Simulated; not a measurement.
**C₅H₅ClF₄O₃Ti: one molecule under many settings**

Aim: run C₅H₅ClF₄O₃Ti under a spread of inputs, and see what each costs and gives.

Program: an electronic-structure code, Gaussian basis. Level of theory: the settings change from run to run. These are calculated values, not measurements.

**1. The geometry**

The geometry comes from an earlier relaxation with PBE0-D4 in a triple-zeta def2 set; it is a stationary point, not always the lowest conformer.

SMILES `CC1=CC(C(F)(F)F)=[O+][Ti-]([OH])([F])([Cl])[O]1`, 19 atoms, charge 0, spin multiplicity 1.

Atoms are counted from 1 here; the program's logs count them from 0.

Bond lengths: C1–C2 1.491 Å, C1–H15 1.088 Å, C1–H16 1.092 Å, C1–H17 1.093 Å, C2–C3 1.412 Å, C2–O14 1.255 Å, C3–C4 1.369 Å, C3–H18 1.078 Å, C4–C5 1.531 Å, C4–O9 1.272 Å, C5–F6 1.334 Å, C5–F7 1.331 Å, C5–F8 1.329 Å, O9–Ti10 1.962 Å, Ti10–O11 1.783 Å, Ti10–F12 1.753 Å, Ti10–Cl13 2.207 Å, Ti10–O14 2.074 Å and more. Angles: C2–C1–H15 112.4°, C2–C1–H16 109.3°, C2–C1–H17 108.6°, H15–C1–H16 109.7°, H15–C1–H17 109.6°, H16–C1–H17 107.0°, C1–C2–C3 120.5°, C1–C2–O14 117.3°, C3–C2–O14 122.2°, C2–C3–C4 119.8°, C2–C3–H18 120.2°, C4–C3–H18 120.0°, C3–C4–C5 120.3°, C3–C4–O9 126.9°, C5–C4–O9 112.9°, C4–C5–F6 112.0°, C4–C5–F7 110.0°, C4–C5–F8 110.2° and more.

Coordinates:

```xyz
19
charge 0, multiplicity 1
C    -1.7949   -0.8893    1.8823
C    -0.7695   -0.4560    0.8900
C    -0.9933    0.6760    0.0767
C    -0.0475    1.0549   -0.8380
C    -0.3027    2.2491   -1.7623
F    -1.4816    2.8241   -1.5203
F    -0.2906    1.8517   -3.0321
F     0.6452    3.1665   -1.5999
O     1.0830    0.5084   -1.0376
Ti    2.0812   -0.9585   -0.2001
O     1.8909   -2.7049   -0.5059
F     3.3575   -0.6590   -1.3641
Cl    3.0845   -0.4801    1.7063
O     0.2806   -1.1383    0.8132
H    -2.6887   -0.2693    1.8538
H    -2.0624   -1.9313    1.6932
H    -1.3528   -0.8485    2.8811
H    -1.9147    1.2298    0.1596
H     1.2340   -3.2296   -0.0396
```

**2. PBEsol/def2-TZVPP**

Set apart from the defaults: charge +1, multiplicity 2, the search for lower states set to off.

File in.yaml:

```yaml
crystal:
  periodic: [false, false, false]
  atoms:
    - {symbol: C, position_ang: [-1.794924, -0.889331, 1.882304]}
    - {symbol: C, position_ang: [-0.769495, -0.456032, 0.890005]}
    - {symbol: C, position_ang: [-0.993302, 0.675954, 0.076677]}
    - {symbol: C, position_ang: [-0.047533, 1.054938, -0.837980]}
    - {symbol: C, position_ang: [-0.302714, 2.249068, -1.762269]}
    - {symbol: F, position_ang: [-1.481585, 2.824120, -1.520291]}
    - {symbol: F, position_ang: [-0.290582, 1.851736, -3.032087]}
    - {symbol: F, position_ang: [0.645200, 3.166492, -1.599893]}
    - {symbol: O, position_ang: [1.083020, 0.508378, -1.037616]}
    - {symbol: Ti, position_ang: [2.081196, -0.958511, -0.200077]}
    - {symbol: O, position_ang: [1.890927, -2.704933, -0.505942]}
    - {symbol: F, position_ang: [3.357542, -0.658959, -1.364114]}
    - {symbol: Cl, position_ang: [3.084507, -0.480124, 1.706290]}
    - {symbol: O, position_ang: [0.280576, -1.138336, 0.813167]}
    - {symbol: H, position_ang: [-2.688673, -0.269293, 1.853827]}
    - {symbol: H, position_ang: [-2.062423, -1.931290, 1.693218]}
    - {symbol: H, position_ang: [-1.352803, -0.848482, 2.881100]}
    - {symbol: H, position_ang: [-1.914693, 1.229781, 0.159583]}
    - {symbol: H, position_ang: [1.233961, -3.229576, -0.039604]}
basis:
  gaussian: {orbitals: def2-TZVPP}
total_charge: 1
magnetization: {spin_polarized: true, initial_magnetization: 1}
hamiltonian: {xc: {name: PBEsol}}
scf: {lower_state_search: off}
output: {forces: true}
```

On the command line:

```bash
dft run in.yaml --threads 11 --pin off --events-out ev --progress --plain --max-ram 174080MiB --backend cuda --devices 0, --max-vram 75GiB
```

The log of the run:

```text
Functional definition: PBEsol
  name "PBEsol"
  cite "Perdew et al., Phys. Rev. Lett. 100, 136406 (2008) doi:10.1103/PhysRevLett.100.136406"
  cite "Perdew, Burke & Ernzerhof, Phys. Rev. Lett. 77, 3865 (1996) doi:10.1103/PhysRevLett.77.3865"
  parent pbesol
  exchange = pbesol_x
  correlation = pbesol_c
these checks for a lower state are left out or cut short: stability, starts, cluster_reference, orbital_swaps, neighbouring_geometries, increment
2998 factors; their error is unknown
mean field evaluation 1: about -57729.2810 eV, gradient 9.9e1 eV
mean field evaluation 2: about -57108.8241 eV, gradient 3.6e2 eV
mean field evaluation 4: about -57670.0984 eV, gradient 2.0e2 eV
mean field evaluation 8: about -57768.0666 eV, gradient 1.6e1 eV
mean field evaluation 16: about -57769.4525 eV, gradient 2.3e-1 eV
mean field evaluation 32: about -57769.4011 eV, gradient 1.4e-4 eV
mean field -57769.40107989 eV, -2122.9863321797 hartree, gradient 8.8e-6 eV, S^2 0.755301; 0 other end points of the search recorded, 0 dependent functions left out
the calculation of the forces begins
reference -57769.40114030 eV, -2122.9863343995 hartree; 67, 66 occupied and 481, 482 virtual orbitals, 2998 factors
Total energy: -57769.40114030 eV, -2122.9863343995 hartree
Atom 0 at    -1.794924    -0.889331     1.882304 Å, force     0.188318     0.347925    -0.534080 eV/Å
Atom 1 at    -0.769495    -0.456032     0.890005 Å, force    -0.873067    -0.828652     1.473200 eV/Å
Atom 2 at    -0.993302     0.675954     0.076677 Å, force    -0.494908    -0.284660     0.488280 eV/Å
Atom 3 at    -0.047533     1.054938    -0.837980 Å, force     1.418245     0.552274    -1.613208 eV/Å
Atom 4 at    -0.302714     2.249068    -1.762269 Å, force    -0.079447     0.896972    -0.620073 eV/Å
Atom 5 at    -1.481585     2.824120    -1.520291 Å, force    -0.346251    -0.119797     0.313678 eV/Å
Atom 6 at    -0.290582     1.851736    -3.032087 Å, force     0.040810    -0.409184    -0.096929 eV/Å
Atom 7 at     0.645200     3.166492    -1.599893 Å, force     0.311091    -0.021626     0.263371 eV/Å
Atom 8 at     1.083020     0.508378    -1.037616 Å, force    -0.718268     0.465071     0.105897 eV/Å
Atom 9 at     2.081196    -0.958511    -0.200077 Å, force     1.187514    -0.576339    -0.434670 eV/Å
Atom 10 at     1.890927    -2.704933    -0.505942 Å, force     0.261736     0.538508    -0.329182 eV/Å
Atom 11 at     3.357542    -0.658959    -1.364114 Å, force    -0.361705     0.003791     0.327307 eV/Å
Atom 12 at     3.084507    -0.480124     1.706290 Å, force    -0.072392     0.008471     0.150419 eV/Å
Atom 13 at     0.280576    -1.138336     0.813167 Å, force     0.591428     0.008729    -0.259088 eV/Å
Atom 14 at    -2.688673    -0.269293     1.853827 Å, force    -0.274276     0.165178     0.020910 eV/Å
Atom 15 at    -2.062423    -1.931290     1.693218 Å, force    -0.072325    -0.358634    -0.006952 eV/Å
Atom 16 at    -1.352803    -0.848482     2.881100 Å, force     0.153867    -0.025888     0.346933 eV/Å
Atom 17 at    -1.914693     1.229781     0.159583 Å, force    -0.424303     0.277474     0.006062 eV/Å
Atom 18 at     1.233961    -3.229576    -0.039604 Å, force    -0.436068    -0.639613     0.398127 eV/Å
Dipole moment:    -1.319807    -0.554862     1.038260 e Å
Checks for a lower state left out: stability, starts, cluster_reference, orbital_swaps, neighbouring_geometries, increment
```

It took 13 s on 1 × H100 with 11 threads of AMD EPYC 7R13, shared host.

Largest force 2.218 eV/Å, ⟨S²⟩ 0.755.

**3. SVWN5/def2-SVPD**

Options: atoms shaken by 0.08 Å.

File in.yaml:

```yaml
crystal:
  periodic: [false, false, false]
  atoms:
    - {symbol: C, position_ang: [-1.640891, -0.818083, 1.987480]}
    - {symbol: C, position_ang: [-0.798602, -0.370147, 0.842730]}
    - {symbol: C, position_ang: [-0.816076, 0.615723, -0.104701]}
    - {symbol: C, position_ang: [0.096502, 1.053667, -0.808885]}
    - {symbol: C, position_ang: [-0.330460, 2.405377, -1.775462]}
    - {symbol: F, position_ang: [-1.418109, 2.774128, -1.617293]}
    - {symbol: F, position_ang: [-0.399280, 1.978182, -3.097927]}
    - {symbol: F, position_ang: [0.740486, 3.224780, -1.536503]}
    - {symbol: O, position_ang: [1.119034, 0.629208, -0.959993]}
    - {symbol: Ti, position_ang: [1.934389, -0.969124, -0.212523]}
    - {symbol: O, position_ang: [1.870106, -2.590945, -0.467612]}
    - {symbol: F, position_ang: [3.452137, -0.580402, -1.297448]}
    - {symbol: Cl, position_ang: [3.147949, -0.487056, 1.627918]}
    - {symbol: O, position_ang: [0.086134, -1.191881, 0.775507]}
    - {symbol: H, position_ang: [-2.635047, -0.186334, 1.812183]}
    - {symbol: H, position_ang: [-2.060765, -2.015298, 1.519877]}
    - {symbol: H, position_ang: [-1.438291, -0.945282, 2.894159]}
    - {symbol: H, position_ang: [-1.919098, 1.218910, 0.085285]}
    - {symbol: H, position_ang: [1.250573, -3.312475, 0.118076]}
basis:
  gaussian: {orbitals: def2-SVPD}
hamiltonian: {xc: {name: SVWN5}}
output: {forces: true}
```

The command is unchanged.

The log of the run:

```text
Functional definition: SVWN5
  name "SVWN5"
  cite "Dirac, Proc. Camb. Phil. Soc. 26, 376 (1930) doi:10.1017/S0305004100016108"
  cite "Slater, Phys. Rev. 81, 385 (1951) doi:10.1103/PhysRev.81.385"
  cite "Vosko, Wilk & Nusair, Can. J. Phys. 58, 1200 (1980) doi:10.1139/p80-159"
  exchange = slater_x
  correlation = vwn5_c
3112 factors; their error is unknown
mean field evaluation 1: about -57611.1004 eV, gradient 1.2e2 eV
mean field evaluation 2: about -57162.4625 eV, gradient 4.9e2 eV
mean field evaluation 4: about -57590.4318 eV, gradient 1.7e2 eV
mean field evaluation 8: about -57638.2024 eV, gradient 4.3e-3 eV
mean field -57638.20242917 eV, -2118.1648706950 hartree, gradient 2.8e-5 eV, S^2 0.000000; 0 other end points of the search recorded, 0 dependent functions left out
the calculation of the forces begins
reference -57638.20250355 eV, -2118.1648734285 hartree; 67, 67 occupied and 295, 295 virtual orbitals, 3112 factors
Total energy: -57638.20250355 eV, -2118.1648734285 hartree
Atom 0 at    -1.640891    -0.818083     1.987480 Å, force    -8.022515     0.372543   -11.953029 eV/Å
Atom 1 at    -0.798602    -0.370147     0.842730 Å, force    -0.884467    -0.685849     2.265245 eV/Å
Atom 2 at    -0.816076     0.615723    -0.104701 Å, force   -13.757309     0.499117     7.435448 eV/Å
Atom 3 at     0.096502     1.053667    -0.808885 Å, force    -7.162213     9.960227    -5.743441 eV/Å
Atom 4 at    -0.330460     2.405377    -1.775462 Å, force     9.963451    -6.843804    -1.289326 eV/Å
Atom 5 at    -1.418109     2.774128    -1.617293 Å, force    -9.463305     5.203191     3.295179 eV/Å
Atom 6 at    -0.399280     1.978182    -3.097927 Å, force     1.932799     0.096631     0.182790 eV/Å
Atom 7 at     0.740486     3.224780    -1.536503 Å, force    -1.578743     0.282993    -0.914014 eV/Å
Atom 8 at     1.119034     0.629208    -0.959993 Å, force    14.000315    -5.399728    -2.219146 eV/Å
Atom 9 at     1.934389    -0.969124    -0.212523 Å, force     3.996807     4.495756     0.535307 eV/Å
Atom 10 at     1.870106    -2.590945    -0.467612 Å, force    -2.816676    -7.017432     1.621581 eV/Å
Atom 11 at     3.452137    -0.580402    -1.297448 Å, force    -2.334762    -0.580228     1.126607 eV/Å
Atom 12 at     3.147949    -0.487056     1.627918 Å, force    -0.833526    -0.280959    -0.422143 eV/Å
Atom 13 at     0.086134    -1.191881     0.775507 Å, force     6.399633    -3.176730    -1.638503 eV/Å
Atom 14 at    -2.635047    -0.186334     1.812183 Å, force     1.269313    -1.058130     1.081527 eV/Å
Atom 15 at    -2.060765    -2.015298     1.519877 Å, force     1.183092     3.314253     1.502568 eV/Å
Atom 16 at    -1.438291    -0.945282     2.894159 Å, force     2.855262    -0.791678     8.483085 eV/Å
Atom 17 at    -1.919098     1.218910     0.085285 Å, force     2.943231    -1.034550    -1.038734 eV/Å
Atom 18 at     1.250573    -3.312475     0.118076 Å, force     2.309613     2.644376    -2.311001 eV/Å
Dipole moment:    -1.494477    -0.456854     0.582140 e Å
```

Wall time 9 s (1 × H100 with 11 threads of AMD EPYC 7R13, shared host).

Largest force 15.646 eV/Å, dipole 8.01 D.

**4. B97M-V/x2c-TZVPPall**

This run has atoms shaken by 0.15 Å, a point charge of -1.00 e beside it, the search for lower states set to light.

File in.yaml:

```yaml
crystal:
  periodic: [false, false, false]
  atoms:
    - {symbol: C, position_ang: [-1.686556, -1.134006, 1.911117]}
    - {symbol: C, position_ang: [-0.762467, -0.496267, 0.963375]}
    - {symbol: C, position_ang: [-0.957439, 0.609722, 0.142884]}
    - {symbol: C, position_ang: [0.094759, 1.072082, -0.746463]}
    - {symbol: C, position_ang: [-0.478601, 2.369272, -1.647723]}
    - {symbol: F, position_ang: [-1.694411, 2.889866, -1.562523]}
    - {symbol: F, position_ang: [-0.187808, 1.562582, -2.688303]}
    - {symbol: F, position_ang: [0.528019, 2.998851, -1.671637]}
    - {symbol: O, position_ang: [1.178834, 0.611101, -1.109882]}
    - {symbol: Ti, position_ang: [1.953062, -1.071701, -0.150238]}
    - {symbol: O, position_ang: [1.979921, -2.645360, -0.498766]}
    - {symbol: F, position_ang: [3.461087, -1.035539, -1.239636]}
    - {symbol: Cl, position_ang: [3.162716, -0.409685, 1.650240]}
    - {symbol: O, position_ang: [0.381761, -1.005575, 0.849393]}
    - {symbol: H, position_ang: [-2.651088, -0.278261, 1.689665]}
    - {symbol: H, position_ang: [-1.780204, -2.094248, 1.734236]}
    - {symbol: H, position_ang: [-1.490216, -0.595464, 2.753410]}
    - {symbol: H, position_ang: [-1.986718, 1.418342, -0.068541]}
    - {symbol: H, position_ang: [0.880275, -3.326237, 0.005730]}
basis:
  gaussian: {orbitals: x2c-TZVPPall, point_charges: [{charge: -1.00, position_ang: [5.992, -0.359, 0.152]}]}
hamiltonian: {xc: {name: B97M-V}}
scf: {lower_state_search: light}
```

The command is unchanged.

The log of the run:

```text
Functional definition: B97M-V
  name "B97M-V"
  cite "Mardirossian & Head-Gordon, J. Chem. Phys. 142, 074111 (2015) doi:10.1063/1.4907719"
  cite "Becke, J. Chem. Phys. 107, 8554 (1997) doi:10.1063/1.475007"
  cite "Vydrov & Van Voorhis, J. Chem. Phys. 133, 244103 (2010) doi:10.1063/1.3521275"
  # Of w^i u^j: cxij and so on, Table III.
  parameter cx00 = 1.000
  parameter cx01 = 1.308
  parameter cx02 = 1.901
  parameter cx10 = 0.416
  parameter cx11 = 3.070
  parameter css00 = 1.000
  parameter css02 = -1.855
  parameter css10 = -5.668
  parameter css32 = -20.497
  parameter css42 = -20.364
  parameter cos00 = 1.000
  parameter cos01 = 1.573
  parameter cos03 = -6.298
  parameter cos10 = 2.535
  parameter cos32 = -6.427
  parameter b = 6.0
  parameter c = 0.01
  gx(w, u) = cx00 + cx01*u + cx02*u^2 + (cx10 + cx11*u)*w
  gss(w, u) = css00 + css02*u^2 + css10*w + (css32*w^3 + css42*w^4)*u^2
  gos(w, u) = cos00 + cos01*u + cos03*u^3 + cos10*w + cos32*w^3*u^2
  exchange = spin_sum(e_x_unif_s*gx(b97_w, b97_u_x))
  correlation = spin_sum(e_c_pw_mod_same_spin*gss(b97_w, b97_u_same))
      + integral(e_c_pw_mod_opposite_spin*gos(b97_w_opposite, b97_u_opposite)) + vv10(b, c)
3002 factors; their error is unknown
mean field evaluation 1: about -58053.5516 eV, gradient 1.1e2 eV
mean field evaluation 2: about -57847.3485 eV, gradient 3.7e2 eV
mean field evaluation 4: about -58063.3565 eV, gradient 1.0e2 eV
mean field evaluation 8: about -58078.9085 eV, gradient 2.6e0 eV
mean field evaluation 16: about -58078.8920 eV, gradient 1.5e-1 eV
mean field -58078.89200374 eV, -2134.3599138506 hartree, gradient 8.9e-5 eV, S^2 0.000000; 0 other end points of the search recorded, 0 dependent functions left out
reference -58078.89209646 eV, -2134.3599172581 hartree; 67, 67 occupied and 481, 481 virtual orbitals, 3002 factors
Total energy: -58078.89209646 eV, -2134.3599172581 hartree
Relativity: scalar
```

It took 8.5 s on 1 × H100 with 11 threads of AMD EPYC 7R13, shared host.

**5. r2SCANh/def2-TZVP**

This run has atoms shaken by 0.15 Å, D3(BJ) with three-body dispersion.

File in.yaml:

```yaml
crystal:
  periodic: [false, false, false]
  atoms:
    - {symbol: C, position_ang: [-1.634783, -0.897380, 1.904057]}
    - {symbol: C, position_ang: [-0.803606, -0.542785, 0.846293]}
    - {symbol: C, position_ang: [-0.659804, 0.834481, 0.290253]}
    - {symbol: C, position_ang: [-0.148822, 1.080494, -0.824053]}
    - {symbol: C, position_ang: [-0.127953, 1.944321, -1.909168]}
    - {symbol: F, position_ang: [-1.645722, 2.842912, -1.468834]}
    - {symbol: F, position_ang: [-0.327365, 1.916056, -2.988341]}
    - {symbol: F, position_ang: [0.551333, 2.889785, -1.318407]}
    - {symbol: O, position_ang: [1.003546, 0.415749, -1.193958]}
    - {symbol: Ti, position_ang: [1.927538, -0.908048, -0.241135]}
    - {symbol: O, position_ang: [1.865172, -2.801966, -0.748341]}
    - {symbol: F, position_ang: [3.268170, -0.715815, -1.201377]}
    - {symbol: Cl, position_ang: [2.884714, -0.502364, 1.787954]}
    - {symbol: O, position_ang: [0.465868, -0.934977, 1.004210]}
    - {symbol: H, position_ang: [-2.607831, -0.302710, 1.848086]}
    - {symbol: H, position_ang: [-2.222184, -1.744526, 1.561797]}
    - {symbol: H, position_ang: [-1.274985, -0.643438, 3.005902]}
    - {symbol: H, position_ang: [-1.927354, 1.226931, 0.170402]}
    - {symbol: H, position_ang: [1.065175, -3.277954, -0.048147]}
basis:
  gaussian: {orbitals: def2-TZVP}
hamiltonian: {xc: {name: r2SCANh}, dispersion: d3bjatm}
```

Same command.

The log of the run:

```text
Functional definition: r2SCANh
  name "r2SCANh"
  cite "Bursch, Neugebauer, Ehlert & Grimme, J. Chem. Phys. 156, 134105 (2022) doi:10.1063/5.0086040"
  cite "Furness, Kaplan, Ning, Perdew & Sun, J. Phys. Chem. Lett. 11, 8208 (2020) doi:10.1021/acs.jpclett.0c02405"
  cite "Furness, Kaplan, Ning, Perdew & Sun, J. Phys. Chem. Lett. 11, 9248 (2020) doi:10.1021/acs.jpclett.0c03077"
  parent r2scan
  parameter a = 0.1
  parameter k0 = 0.174
  parameter k1 = 0.065
  parameter a1 = 4.9479
  exchange = (1 - a)*r2scan_x(k0 = k0, k1 = k1, a1 = a1) + a*exact_x
  correlation = r2scan_c
2901 factors; their error is unknown
mean field evaluation 1: about -57884.9277 eV, gradient 1.1e2 eV
mean field evaluation 2: about -57420.0429 eV, gradient 5.4e2 eV
mean field evaluation 4: about -57896.7943 eV, gradient 7.2e1 eV
mean field evaluation 8: about -57906.3562 eV, gradient 1.4e0 eV
mean field evaluation 16: about -57906.4183 eV, gradient 2.4e-2 eV
mean field -57906.41828470 eV, -2128.0216215825 hartree, gradient 1.9e-5 eV, S^2 0.000000; 0 other end points of the search recorded, 0 dependent functions left out
reference -57906.41830207 eV, -2128.0216222208 hartree; 67, 67 occupied and 417, 417 virtual orbitals, 2901 factors
Total energy: -57906.61676021 eV, -2128.0289154232 hartree
```

Wall time 6.5 s (1 × H100 with 11 threads of AMD EPYC 7R13, shared host).

**6. RPBE/pcseg-2**

File in.yaml:

```yaml
crystal:
  periodic: [false, false, false]
  atoms:
    - {symbol: C, position_ang: [-1.794924, -0.889331, 1.882304]}
    - {symbol: C, position_ang: [-0.769495, -0.456032, 0.890005]}
    - {symbol: C, position_ang: [-0.993302, 0.675954, 0.076677]}
    - {symbol: C, position_ang: [-0.047533, 1.054938, -0.837980]}
    - {symbol: C, position_ang: [-0.302714, 2.249068, -1.762269]}
    - {symbol: F, position_ang: [-1.481585, 2.824120, -1.520291]}
    - {symbol: F, position_ang: [-0.290582, 1.851736, -3.032087]}
    - {symbol: F, position_ang: [0.645200, 3.166492, -1.599893]}
    - {symbol: O, position_ang: [1.083020, 0.508378, -1.037616]}
    - {symbol: Ti, position_ang: [2.081196, -0.958511, -0.200077]}
    - {symbol: O, position_ang: [1.890927, -2.704933, -0.505942]}
    - {symbol: F, position_ang: [3.357542, -0.658959, -1.364114]}
    - {symbol: Cl, position_ang: [3.084507, -0.480124, 1.706290]}
    - {symbol: O, position_ang: [0.280576, -1.138336, 0.813167]}
    - {symbol: H, position_ang: [-2.688673, -0.269293, 1.853827]}
    - {symbol: H, position_ang: [-2.062423, -1.931290, 1.693218]}
    - {symbol: H, position_ang: [-1.352803, -0.848482, 2.881100]}
    - {symbol: H, position_ang: [-1.914693, 1.229781, 0.159583]}
    - {symbol: H, position_ang: [1.233961, -3.229576, -0.039604]}
basis:
  gaussian: {orbitals: pcseg-2}
hamiltonian: {xc: {name: RPBE}}
```

Launched as before.

The log of the run:

```text
Functional definition: RPBE
  name "RPBE"
  cite "Hammer, Hansen & Nørskov, Phys. Rev. B 59, 7413 (1999) doi:10.1103/PhysRevB.59.7413"
  cite "Perdew, Burke & Ernzerhof, Phys. Rev. Lett. 77, 3865 (1996) doi:10.1103/PhysRevLett.77.3865"
  parameter kappa = 0.804
  parameter beta = 0.06672455060314922
  exchange = rpbe_x(kappa = kappa, mu = beta*pi^2/3)
  correlation = pbe_c(beta = beta)
2849 factors; their error is unknown
mean field evaluation 1: about -57902.5796 eV, gradient 1.2e2 eV
mean field evaluation 2: about -57505.4805 eV, gradient 4.8e2 eV
mean field evaluation 4: about -57905.8666 eV, gradient 1.1e2 eV
mean field evaluation 8: about -57926.7890 eV, gradient 2.5e0 eV
mean field evaluation 16: about -57926.6649 eV, gradient 1.5e-1 eV
mean field -57926.66495344 eV, -2128.7656729351 hartree, gradient 4.0e-5 eV, S^2 0.000000; 0 other end points of the search recorded, 0 dependent functions left out
reference -57926.66501481 eV, -2128.7656751905 hartree; 67, 67 occupied and 453, 453 virtual orbitals, 2849 factors
Total energy: -57926.66501481 eV, -2128.7656751905 hartree
```

It took 9.5 s on 1 × H100 with 11 threads of AMD EPYC 7R13, shared host.

(Continued in part 2 of 2.)
